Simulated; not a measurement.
# Ga2H6O2: a spread of methods and bases

Aim: run Ga2H6O2 under a spread of inputs, and see what each costs and gives.

Method: the settings change from run to run; program: unnamed code, Gaussian basis.

## Step 1: The relaxed structure

An earlier PBE0-D4 in a triple-zeta def2 set relaxation fixed the geometry.

SMILES `[OH+]1[GaH2-][OH+][GaH2-]1`, 10 atoms, charge 0, spin multiplicity 1.

Atoms are counted from 1 here; the program's logs count them from 0.

Bond lengths: O1–Ga2 1.962 Å, O1–Ga4 1.962 Å, O1–H5 0.959 Å, Ga2–O3 1.962 Å, Ga2–H6 1.564 Å, Ga2–H7 1.563 Å, O3–Ga4 1.962 Å, O3–H8 0.959 Å, Ga4–H9 1.563 Å, Ga4–H10 1.564 Å. Angles: Ga2–O1–Ga4 97.8°, Ga2–O1–H5 115.0°, Ga4–O1–H5 115.0°, O1–Ga2–O3 82.2°, O1–Ga2–H6 110.5°, O1–Ga2–H7 107.5°, O3–Ga2–H6 107.5°, O3–Ga2–H7 110.6°, H6–Ga2–H7 128.7°, Ga2–O3–Ga4 97.8°, Ga2–O3–H8 115.0°, Ga4–O3–H8 115.0°, O1–Ga4–O3 82.2°, O1–Ga4–H9 107.5°, O1–Ga4–H10 110.5°, O3–Ga4–H9 110.6°, O3–Ga4–H10 107.5°, H9–Ga4–H10 128.7°.

As a file:

```
O    -0.22668    0.94044   -0.85305
Ga   -1.15613    0.45115    0.80411
O     0.22836   -0.93839    0.85427
Ga    1.15541   -0.45133   -0.80508
H     0.10510    1.84017   -0.88106
H    -2.51580   -0.25098    0.48333
H    -0.85492    1.56454    1.85963
H    -0.10181   -1.83871    0.88497
H     2.51741    0.24789   -0.48800
H     0.84909   -1.56478   -1.85912
```

## Step 2: PBE/cc-pVDZ

Options: charge +1, multiplicity 2, restricted open-shell orbitals.

File in.yaml:

```yaml
crystal:
  periodic: [false, false, false]
  atoms:
    - {symbol: O, position_ang: [-0.226681, 0.940442, -0.853050]}
    - {symbol: Ga, position_ang: [-1.156128, 0.451149, 0.804113]}
    - {symbol: O, position_ang: [0.228356, -0.938391, 0.854272]}
    - {symbol: Ga, position_ang: [1.155407, -0.451328, -0.805076]}
    - {symbol: H, position_ang: [0.105096, 1.840174, -0.881059]}
    - {symbol: H, position_ang: [-2.515803, -0.250982, 0.483333]}
    - {symbol: H, position_ang: [-0.854921, 1.564540, 1.859626]}
    - {symbol: H, position_ang: [-0.101809, -1.838711, 0.884969]}
    - {symbol: H, position_ang: [2.517406, 0.247886, -0.487999]}
    - {symbol: H, position_ang: [0.849087, -1.564778, -1.859119]}
basis:
  gaussian: {orbitals: cc-pVDZ}
total_charge: 1
magnetization: {spin_polarized: false, initial_magnetization: 1}
hamiltonian: {xc: {name: PBE}}
output: {forces: true}
```

The run is started by

```console
$ dft run in.yaml --threads 4 --pin off --events-out ev --progress --plain --max-ram 10444MiB
```

Standard output, shortened:

```text
Functional definition: PBE
  name "PBE"
  cite "Perdew, Burke & Ernzerhof, Phys. Rev. Lett. 77, 3865 (1996) doi:10.1103/PhysRevLett.77.3865"
  parent pbe
[...]
1374 factors; their error is unknown
[...]
mean field -108918.64987226 eV, -4002.6865550929 hartree, gradient 2.6e-5 eV, S^2 0.750000; 5 other end points of the search recorded, 0 dependent functions left out
[...]
reference -108918.64992488 eV, -4002.6865570268 hartree; 42, 41 occupied and 70, 71 virtual orbitals, 1374 factors
Total energy: -108918.64992488 eV, -4002.6865570268 hartree
Atom 0 at    -0.226681     0.940442    -0.853050 Å, force    -0.110834    -0.901080     0.345996 eV/Å
Atom 1 at    -1.156128     0.451149     0.804113 Å, force    -0.323891     0.128234     0.227059 eV/Å
Atom 2 at     0.228356    -0.938391     0.854272 Å, force     0.105882     0.895768    -0.349874 eV/Å
Atom 3 at     1.155407    -0.451328    -0.805076 Å, force     0.326155    -0.125536    -0.225484 eV/Å
Atom 4 at     0.105096     1.840174    -0.881059 Å, force     0.248389     1.289153    -0.366192 eV/Å
Atom 5 at    -2.515803    -0.250982     0.483333 Å, force    -0.327671    -0.113995    -0.006739 eV/Å
Atom 6 at    -0.854921     1.564540     1.859626 Å, force    -0.013464     0.246272     0.243764 eV/Å
Atom 7 at    -0.101809    -1.838711     0.884969 Å, force    -0.244845    -1.285087     0.368949 eV/Å
Atom 8 at     2.517406     0.247886    -0.487999 Å, force     0.327717     0.113039     0.006145 eV/Å
Atom 9 at     0.849087    -1.564778    -1.859119 Å, force     0.012562    -0.246767    -0.243624 eV/Å
Dipole moment:     0.000259    -0.000640     0.000745 e Å
```

It took 9.5 s on 4 threads of Arm Neoverse V2, shared host; peak memory 0.34 GiB.

Largest force 1.363 eV/Å.

## Step 3: revPBE0/def2-SVP

Set apart from the defaults: finite nuclei, D3(BJ) with three-body dispersion.

in.yaml: that of step 2 with these lines changed.

```diff
@@ -14,6 +14,3 @@
 basis:
-  gaussian: {orbitals: cc-pVDZ}
-total_charge: 1
-magnetization: {spin_polarized: false, initial_magnetization: 1}
-hamiltonian: {xc: {name: PBE}}
-output: {forces: true}
+  gaussian: {orbitals: def2-SVP, nuclear_model: gaussian}
+hamiltonian: {xc: {name: revPBE0}, dispersion: d3bjatm}
```

Same command.

Standard output, shortened:

```text
Functional definition: revPBE0
  name "revPBE0"
  cite "Zhang & Yang, Phys. Rev. Lett. 80, 890 (1998) doi:10.1103/PhysRevLett.80.890"
  cite "Adamo & Barone, J. Chem. Phys. 110, 6158 (1999) doi:10.1063/1.478522"
  cite "Perdew, Burke & Ernzerhof, Phys. Rev. Lett. 77, 3865 (1996) doi:10.1103/PhysRevLett.77.3865"
[...]
1216 factors; integrals over basis functions are off by at most 6.9e-4 eV
[...]
mean field -108923.70240619 eV, -4002.8722322903 hartree, gradient 2.1e-5 eV, S^2 0.000000; 0 other end points of the search recorded, 0 dependent functions left out
reference -108923.70245114 eV, -4002.8722339421 hartree; 42, 42 occupied and 80, 80 virtual orbitals, 1216 factors
Total energy: -108924.09712849 eV, -4002.8867380674 hartree
```

Run time: 1.4 s. Hardware: 4 threads of Arm Neoverse V2, shared host; peak memory 0.31 GiB.

## Step 4: CCSD/6-31G*

This run has high accuracy.

in.yaml: that of step 3 with these lines changed.

```diff
@@ -14,3 +14,5 @@
 basis:
-  gaussian: {orbitals: def2-SVP, nuclear_model: gaussian}
-hamiltonian: {xc: {name: revPBE0}, dispersion: d3bjatm}
+  gaussian: {orbitals: "6-31G*"}
+hamiltonian: {xc: {name: HF}}
+correlation: {method: ccsd}
+accuracy: high
```

Launched as before.

Standard output, shortened:

```text
Functional definition: HF
  name "HF"
  cite "Fock, Z. Phys. 61, 126 (1930) doi:10.1007/BF01340294"
  parent pbe
[...]
2385 factors; integrals over basis functions are off by at most 4.8e-9 eV
[...]
mean field -108824.57169131 eV, -3999.2292457117 hartree, gradient 9.9e-8 eV, S^2 0.000000; 0 other end points of the search recorded, 0 dependent functions left out
20 core orbitals not correlated: weight in the atoms' cores, before any rotation towards them, 1.000 or more for the frozen orbitals, at most 0.000 for the correlated occupied ones
reference -108824.57169131 eV, -3999.2292457117 hartree; 22, 22 occupied and 70, 70 virtual orbitals, 2385 factors
second order -23.58421792 eV of doubles, -0.00000000 eV of singles
cycle   1  -22.45947040 eV  change     1.1e0 eV  update   1.3e-1
[...]
cycle  19  -23.40305946 eV  change    1.9e-9 eV  update   3.3e-9
Total energy: -108847.97475078 eV, -4000.0892922838 hartree
```

Wall time 12 s (4 threads of Arm Neoverse V2, shared host); peak memory 0.89 GiB.

T1 0.013.

## Step 5: MP2/def2-mTZVPP

This run has high accuracy.

in.yaml: that of step 4 with these lines changed.

```diff
@@ -14,5 +14,5 @@
 basis:
-  gaussian: {orbitals: "6-31G*"}
+  gaussian: {orbitals: def2-mTZVPP}
 hamiltonian: {xc: {name: HF}}
-correlation: {method: ccsd}
+correlation: {method: mp2}
 accuracy: high
```

Same command.

Standard output:

```text
Functional definition: HF
  name "HF"
  cite "Fock, Z. Phys. 61, 126 (1930) doi:10.1007/BF01340294"
  parent pbe
  exchange = exact_x
  correlation = 0
3052 factors; integrals over basis functions are off by at most 4.1e-9 eV
mean field evaluation 1: about -108837.9115 eV, gradient 4.7e1 eV
mean field evaluation 2: about -108837.9621 eV, gradient 4.7e1 eV
mean field evaluation 4: about -108842.0045 eV, gradient 3.1e0 eV
mean field evaluation 8: about -108842.0414 eV, gradient 3.0e-1 eV
mean field -108842.04154612 eV, -3999.8712510344 hartree, gradient 8.6e-8 eV, S^2 0.000000; 0 other end points of the search recorded, 0 dependent functions left out
20 core orbitals not correlated: weight in the atoms' cores, before any rotation towards them, 1.000 or more for the frozen orbitals, at most 0.000 for the correlated occupied ones
reference -108842.04154612 eV, -3999.8712510344 hartree; 22, 22 occupied and 108, 108 virtual orbitals, 3052 factors
second order -22.79053428 eV of doubles, -0.00000000 eV of singles
Total energy: -108864.83208040 eV, -4000.7087877211 hartree
```

Wall time 3.8 s (4 threads of Arm Neoverse V2, shared host); peak memory 0.76 GiB.

## Step 6: wB97X-V/cc-pVTZ-DK

This run has multiplicity 3.

in.yaml: that of step 5 with these lines changed.

```diff
@@ -14,5 +14,5 @@
 basis:
-  gaussian: {orbitals: def2-mTZVPP}
-hamiltonian: {xc: {name: HF}}
-correlation: {method: mp2}
-accuracy: high
+  gaussian: {orbitals: cc-pVTZ-DK}
+magnetization: {spin_polarized: true, initial_magnetization: 2}
+hamiltonian: {xc: {name: wB97X-V}}
+output: {forces: true}
```

Launched as before.

Standard output, shortened:

```text
Functional definition: wB97X-V
  name "wB97X-V"
  cite "Mardirossian & Head-Gordon, Phys. Chem. Chem. Phys. 16, 9904 (2014) doi:10.1039/C3CP54374A"
  cite "Becke, J. Chem. Phys. 107, 8554 (1997) doi:10.1063/1.475007"
  cite "Vydrov & Van Voorhis, J. Chem. Phys. 133, 244103 (2010) doi:10.1063/1.3521275"
[...]
      + integral(e_c_pw_opposite_spin*poly(b97_u_opposite, cos0, cos1)) + vv10(b, c)
1496 factors; their error is unknown
342 factors; integrals over basis functions are off by at most 5.1e-6 eV
[...]
mean field -109973.17474146 eV, -4041.4396292534 hartree, gradient 2.4e-5 eV, S^2 2.013770; 6 other end points of the search recorded, 0 dependent functions left out
[...]
reference -109973.17474171 eV, -4041.4396292627 hartree; 43, 41 occupied and 187, 189 virtual orbitals, 1496 factors
Total energy: -109973.17474171 eV, -4041.4396292627 hartree
Relativity: scalar
Atom 0 at    -0.226681     0.940442    -0.853050 Å, force    -0.153530    -0.465363     0.787243 eV/Å
Atom 1 at    -1.156128     0.451149     0.804113 Å, force    -0.575119     0.224445     0.400420 eV/Å
Atom 2 at     0.228356    -0.938391     0.854272 Å, force    -0.485240     0.709620    -0.347145 eV/Å
Atom 3 at     1.155407    -0.451328    -0.805076 Å, force    -0.324897     0.129722     0.234524 eV/Å
Atom 4 at     0.105096     1.840174    -0.881059 Å, force     0.113471     0.291301    -0.309390 eV/Å
Atom 5 at    -2.515803    -0.250982     0.483333 Å, force     0.243921     0.101830    -0.005473 eV/Å
Atom 6 at    -0.854921     1.564540     1.859626 Å, force     0.011367    -0.200730    -0.171567 eV/Å
Atom 7 at    -0.101809    -1.838711     0.884969 Å, force     0.152173    -0.389977     0.125784 eV/Å
Atom 8 at     2.517406     0.247886    -0.487999 Å, force     0.612297    -0.121347    -0.253157 eV/Å
Atom 9 at     0.849087    -1.564778    -1.859119 Å, force     0.405556    -0.279500    -0.461239 eV/Å
Dipole moment:     0.052320    -0.020159    -0.035832 e Å
```

Wall time 61 s (4 threads of Arm Neoverse V2, shared host); peak memory 1.8 GiB.

Largest force 0.927 eV/Å, dipole 0.32 D, ⟨S²⟩ 2.014.

(Part 1 of 2 ends here.)
